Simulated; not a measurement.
## Molecular dynamics of Na$_{3}$B$_{20}$

input.yaml

```yaml
accuracy: low
crystal:
  lattice:
    - [2.878954, -9.440717, 0.0]
    - [2.878954, 9.440717, 0.0]
    - [0.0, 0.0, 4.192106]
  atoms:
    - { symbol: Na, position: [0.72367507, 0.46026911, -0.02341287] }
    - { symbol: Na, position: [0.32615886, 0.60260758, 0.05883125] }
    - { symbol: Na, position: [0.01592937, -0.00310203, 0.09800976] }
    - { symbol: B, position: [0.51443085, 0.52532445, 0.80300159] }
    - { symbol: B, position: [0.50586362, 0.51102136, 0.21043618] }
    - { symbol: B, position: [0.42871558, 0.01353696, 0.43270787] }
    - { symbol: B, position: [0.56609976, 0.97912465, 0.45848925] }
    - { symbol: B, position: [0.96883982, 0.58104111, 0.39714264] }
    - { symbol: B, position: [0.02793606, 0.4366505, 0.48343685] }
    - { symbol: B, position: [0.27489812, 0.06125745, 0.46874034] }
    - { symbol: B, position: [0.71701361, 0.95908582, 0.50765096] }
    - { symbol: B, position: [0.98416622, 0.76743965, 0.48815282] }
    - { symbol: B, position: [0.03484618, 0.26836212, 0.49250913] }
    - { symbol: B, position: [0.25082598, 0.73883901, 0.46088593] }
    - { symbol: B, position: [0.74539594, 0.2677772, 0.45849181] }
    - { symbol: B, position: [0.19234907, 0.83770545, 0.7323406] }
    - { symbol: B, position: [0.84459533, 0.18431567, 0.78004994] }
    - { symbol: B, position: [0.17719489, 0.83500918, 0.12740323] }
    - { symbol: B, position: [0.83518686, 0.18234953, 0.21137942] }
    - { symbol: B, position: [0.39565397, 0.31048012, 0.48789655] }
    - { symbol: B, position: [0.611542, 0.7158183, 0.53562312] }
    - { symbol: B, position: [0.70951605, 0.61736639, 0.4613022] }
    - { symbol: B, position: [0.30666542, 0.41074155, 0.48682055] }
basis:
  ecutwfc: 420.0
kpoints:
  mp_grid: { grid: [2, 2, 3] }
hamiltonian:
  xc: pbesol
scf:
  occupations: { method: fermi_dirac, width: 0.05 }
  lower_state_search: "off"
md:
  timestep: 1
  n_steps: 70
  ensemble: nvt_langevin
  temperature: 1560.0
  initial_velocities: maxwell_boltzmann
  seed: 566685
  friction: 0.02
```

Command:

```bash
$ dft run input.yaml --threads 1 --pin off --max-ram 3072MiB --backend cpu --events-out ev --progress --plain --runs-dir out
```

It goes on from the last frame of an earlier run, with new velocities.

Output, in part (step lines):

```
md step     0: t =     0.00 fs  T =  1492.2 K  F+E_penalty+E_count = -7478.89569335 eV  E_kin = 4.436203 eV  (10 SCF iters)
md step     1: t =     1.00 fs  T =  1512.9 K  F+E_penalty+E_count = -7478.82239762 eV  E_kin = 4.497842 eV  (9 SCF iters)
md step     2: t =     2.00 fs  T =  1448.8 K  F+E_penalty+E_count = -7478.71356396 eV  E_kin = 4.307120 eV  (9 SCF iters)
md step     3: t =     3.00 fs  T =  1592.5 K  F+E_penalty+E_count = -7478.59346025 eV  E_kin = 4.734485 eV  (9 SCF iters)
md step     4: t =     4.00 fs  T =  1641.9 K  F+E_penalty+E_count = -7478.45310304 eV  E_kin = 4.881261 eV  (9 SCF iters)
md step     5: t =     5.00 fs  T =  1642.0 K  F+E_penalty+E_count = -7478.27137968 eV  E_kin = 4.881626 eV  (6 SCF iters)
md step     6: t =     6.00 fs  T =  1571.2 K  F+E_penalty+E_count = -7478.06840835 eV  E_kin = 4.671090 eV  (6 SCF iters)
md step     7: t =     7.00 fs  T =  1675.0 K  F+E_penalty+E_count = -7477.85903511 eV  E_kin = 4.979748 eV  (6 SCF iters)
md step     8: t =     8.00 fs  T =  1463.3 K  F+E_penalty+E_count = -7477.65834037 eV  E_kin = 4.350230 eV  (6 SCF iters)
md step     9: t =     9.00 fs  T =  1388.1 K  F+E_penalty+E_count = -7477.48877752 eV  E_kin = 4.126783 eV  (6 SCF iters)
md step    10: t =    10.00 fs  T =  1335.5 K  F+E_penalty+E_count = -7477.36356513 eV  E_kin = 3.970347 eV  (9 SCF iters)
md step    11: t =    11.00 fs  T =  1224.3 K  F+E_penalty+E_count = -7477.29377086 eV  E_kin = 3.639964 eV  (6 SCF iters)
md step    12: t =    12.00 fs  T =  1225.7 K  F+E_penalty+E_count = -7477.26514702 eV  E_kin = 3.643960 eV  (6 SCF iters)
md step    13: t =    13.00 fs  T =  1187.6 K  F+E_penalty+E_count = -7477.26017531 eV  E_kin = 3.530779 eV  (6 SCF iters)
md step    14: t =    14.00 fs  T =  1176.4 K  F+E_penalty+E_count = -7477.27295549 eV  E_kin = 3.497272 eV  (7 SCF iters)
md step    15: t =    15.00 fs  T =  1179.1 K  F+E_penalty+E_count = -7477.32885001 eV  E_kin = 3.505296 eV  (7 SCF iters)
md step    16: t =    16.00 fs  T =  1335.2 K  F+E_penalty+E_count = -7477.41469933 eV  E_kin = 3.969643 eV  (7 SCF iters)
md step    17: t =    17.00 fs  T =  1431.0 K  F+E_penalty+E_count = -7477.51808781 eV  E_kin = 4.254315 eV  (6 SCF iters)
md step    18: t =    18.00 fs  T =  1394.6 K  F+E_penalty+E_count = -7477.63934468 eV  E_kin = 4.146199 eV  (6 SCF iters)
md step    19: t =    19.00 fs  T =  1376.2 K  F+E_penalty+E_count = -7477.76418085 eV  E_kin = 4.091503 eV  (5 SCF iters)
md step    20: t =    20.00 fs  T =  1422.0 K  F+E_penalty+E_count = -7477.90929368 eV  E_kin = 4.227442 eV  (6 SCF iters)
md step    21: t =    21.00 fs  T =  1378.4 K  F+E_penalty+E_count = -7478.07713449 eV  E_kin = 4.098012 eV  (6 SCF iters)
md step    22: t =    22.00 fs  T =  1457.7 K  F+E_penalty+E_count = -7478.27487739 eV  E_kin = 4.333734 eV  (6 SCF iters)
md step    23: t =    23.00 fs  T =  1630.8 K  F+E_penalty+E_count = -7478.46040262 eV  E_kin = 4.848323 eV  (7 SCF iters)
md step    24: t =    24.00 fs  T =  1681.5 K  F+E_penalty+E_count = -7478.56002101 eV  E_kin = 4.998947 eV  (7 SCF iters)
md step    25: t =    25.00 fs  T =  1715.5 K  F+E_penalty+E_count = -7478.56888351 eV  E_kin = 5.100097 eV  (7 SCF iters)
md step    26: t =    26.00 fs  T =  1682.0 K  F+E_penalty+E_count = -7478.47300100 eV  E_kin = 5.000409 eV  (7 SCF iters)
md step    27: t =    27.00 fs  T =  1555.4 K  F+E_penalty+E_count = -7478.28693361 eV  E_kin = 4.624061 eV  (7 SCF iters)
md step    28: t =    28.00 fs  T =  1408.0 K  F+E_penalty+E_count = -7478.04117885 eV  E_kin = 4.185889 eV  (7 SCF iters)
md step    29: t =    29.00 fs  T =  1233.9 K  F+E_penalty+E_count = -7477.75600845 eV  E_kin = 3.668333 eV  (6 SCF iters)
md step    30: t =    30.00 fs  T =  1090.5 K  F+E_penalty+E_count = -7477.47032396 eV  E_kin = 3.241940 eV  (9 SCF iters)
md step    31: t =    31.00 fs  T =  1051.4 K  F+E_penalty+E_count = -7477.21219019 eV  E_kin = 3.125690 eV  (7 SCF iters)
md step    32: t =    32.00 fs  T =  1013.4 K  F+E_penalty+E_count = -7477.01420438 eV  E_kin = 3.012825 eV  (7 SCF iters)
md step    33: t =    33.00 fs  T =   920.1 K  F+E_penalty+E_count = -7476.89838709 eV  E_kin = 2.735301 eV  (7 SCF iters)
md step    34: t =    34.00 fs  T =   892.5 K  F+E_penalty+E_count = -7476.86703432 eV  E_kin = 2.653242 eV  (8 SCF iters)
md step    35: t =    35.00 fs  T =   955.8 K  F+E_penalty+E_count = -7476.90102347 eV  E_kin = 2.841585 eV  (7 SCF iters)
md step    36: t =    36.00 fs  T =  1180.7 K  F+E_penalty+E_count = -7476.98284503 eV  E_kin = 3.510063 eV  (7 SCF iters)
md step    37: t =    37.00 fs  T =  1138.5 K  F+E_penalty+E_count = -7477.06705692 eV  E_kin = 3.384861 eV  (6 SCF iters)
md step    38: t =    38.00 fs  T =  1185.2 K  F+E_penalty+E_count = -7477.12052918 eV  E_kin = 3.523619 eV  (6 SCF iters)
md step    39: t =    39.00 fs  T =  1228.8 K  F+E_penalty+E_count = -7477.14532382 eV  E_kin = 3.653090 eV  (6 SCF iters)
md step    40: t =    40.00 fs  T =  1371.4 K  F+E_penalty+E_count = -7477.13582252 eV  E_kin = 4.077074 eV  (9 SCF iters)
md step    41: t =    41.00 fs  T =  1450.4 K  F+E_penalty+E_count = -7477.06890761 eV  E_kin = 4.312054 eV  (7 SCF iters)
md step    42: t =    42.00 fs  T =  1473.6 K  F+E_penalty+E_count = -7476.97436745 eV  E_kin = 4.381073 eV  (7 SCF iters)
md step    43: t =    43.00 fs  T =  1494.6 K  F+E_penalty+E_count = -7476.87755890 eV  E_kin = 4.443422 eV  (6 SCF iters)
md step    44: t =    44.00 fs  T =  1488.7 K  F+E_penalty+E_count = -7476.80994850 eV  E_kin = 4.425838 eV  (7 SCF iters)
md step    45: t =    45.00 fs  T =  1719.2 K  F+E_penalty+E_count = -7476.78435776 eV  E_kin = 5.111141 eV  (6 SCF iters)
md step    46: t =    46.00 fs  T =  1779.7 K  F+E_penalty+E_count = -7476.80956026 eV  E_kin = 5.291150 eV  (7 SCF iters)
md step    47: t =    47.00 fs  T =  1844.1 K  F+E_penalty+E_count = -7476.91223078 eV  E_kin = 5.482333 eV  (7 SCF iters)
md step    48: t =    48.00 fs  T =  1851.5 K  F+E_penalty+E_count = -7477.07622208 eV  E_kin = 5.504425 eV  (7 SCF iters)
md step    49: t =    49.00 fs  T =  1883.1 K  F+E_penalty+E_count = -7477.30496044 eV  E_kin = 5.598540 eV  (6 SCF iters)
md step    50: t =    50.00 fs  T =  1934.5 K  F+E_penalty+E_count = -7477.56299618 eV  E_kin = 5.751263 eV  (9 SCF iters)
md step    51: t =    51.00 fs  T =  1970.0 K  F+E_penalty+E_count = -7477.76517626 eV  E_kin = 5.856648 eV  (7 SCF iters)
md step    52: t =    52.00 fs  T =  1898.5 K  F+E_penalty+E_count = -7477.86371414 eV  E_kin = 5.644144 eV  (6 SCF iters)
md step    53: t =    53.00 fs  T =  2049.4 K  F+E_penalty+E_count = -7477.83834313 eV  E_kin = 6.092942 eV  (7 SCF iters)
md step    54: t =    54.00 fs  T =  1840.6 K  F+E_penalty+E_count = -7477.69671302 eV  E_kin = 5.472015 eV  (7 SCF iters)
md step    55: t =    55.00 fs  T =  1783.3 K  F+E_penalty+E_count = -7477.48974024 eV  E_kin = 5.301809 eV  (7 SCF iters)
md step    56: t =    56.00 fs  T =  1866.6 K  F+E_penalty+E_count = -7477.29245763 eV  E_kin = 5.549503 eV  (7 SCF iters)
md step    57: t =    57.00 fs  T =  1640.2 K  F+E_penalty+E_count = -7477.15897542 eV  E_kin = 4.876149 eV  (6 SCF iters)
md step    58: t =    58.00 fs  T =  1477.9 K  F+E_penalty+E_count = -7477.08384740 eV  E_kin = 4.393772 eV  (7 SCF iters)
md step    59: t =    59.00 fs  T =  1537.1 K  F+E_penalty+E_count = -7477.06757937 eV  E_kin = 4.569862 eV  (6 SCF iters)
md step    60: t =    60.00 fs  T =  1631.3 K  F+E_penalty+E_count = -7477.13134514 eV  E_kin = 4.849885 eV  (9 SCF iters)
md step    61: t =    61.00 fs  T =  1733.1 K  F+E_penalty+E_count = -7477.23038158 eV  E_kin = 5.152600 eV  (7 SCF iters)
md step    62: t =    62.00 fs  T =  1706.8 K  F+E_penalty+E_count = -7477.32120287 eV  E_kin = 5.074366 eV  (7 SCF iters)
md step    63: t =    63.00 fs  T =  1782.1 K  F+E_penalty+E_count = -7477.33805710 eV  E_kin = 5.298050 eV  (7 SCF iters)
md step    64: t =    64.00 fs  T =  1800.2 K  F+E_penalty+E_count = -7477.26792136 eV  E_kin = 5.351824 eV  (6 SCF iters)
md step    65: t =    65.00 fs  T =  1680.5 K  F+E_penalty+E_count = -7477.14819336 eV  E_kin = 4.996237 eV  (6 SCF iters)
md step    66: t =    66.00 fs  T =  1581.3 K  F+E_penalty+E_count = -7476.95620653 eV  E_kin = 4.701206 eV  (6 SCF iters)
md step    67: t =    67.00 fs  T =  1563.8 K  F+E_penalty+E_count = -7476.72164014 eV  E_kin = 4.649281 eV  (7 SCF iters)
md step    68: t =    68.00 fs  T =  1539.7 K  F+E_penalty+E_count = -7476.50273773 eV  E_kin = 4.577460 eV  (7 SCF iters)
md step    69: t =    69.00 fs  T =  1503.6 K  F+E_penalty+E_count = -7476.32676145 eV  E_kin = 4.470055 eV  (7 SCF iters)
md step    70: t =    70.00 fs  T =  1496.0 K  F+E_penalty+E_count = -7476.22929468 eV  E_kin = 4.447501 eV  (9 SCF iters)
```

The run went to its last step. A run of 0.07 ps of so small a system gives no equilibrium averages. Limits of this set-up: coarse k mesh, odd electron count without spin, low accuracy level.

Mean squared displacements from the first frame to the last, about the centre of mass: Na 0.38 Å², B 0.14 Å².

Last frame:

```xyz
23
Lattice="2.8790 -9.4407 0.0000 2.8790 9.4407 0.0000 0.0000 0.0000 4.1921" Properties=species:S:1:pos:R:3
Na 3.038 -2.273 -0.155
Na 2.768 2.637 -0.071
Na 0.066 0.394 -0.436
B 2.750 0.001 3.076
B 2.795 0.207 0.583
B 1.389 -3.685 2.549
B 4.255 3.900 2.390
B 4.478 -3.782 2.174
B 1.246 3.921 2.038
B 0.742 -2.042 2.236
B 4.892 2.047 1.940
B 4.841 -2.234 1.954
B 0.720 2.383 2.079
B 2.793 4.778 2.359
B 2.985 -4.613 2.233
B 2.890 6.200 3.396
B 2.607 -6.067 3.471
B 2.873 6.463 0.819
B 2.678 -6.036 0.999
B 1.749 -0.697 1.836
B 3.680 0.930 1.978
B 3.637 -0.840 1.743
B 1.853 1.091 1.881
```

Time of the run: 9.7 min on 1 thread of Intel(R) Xeon(R) Platinum 8175M CPU @ 2.50GHz (Skylake/Cascade Lake), on a shared host, peak memory 0.69 GiB.
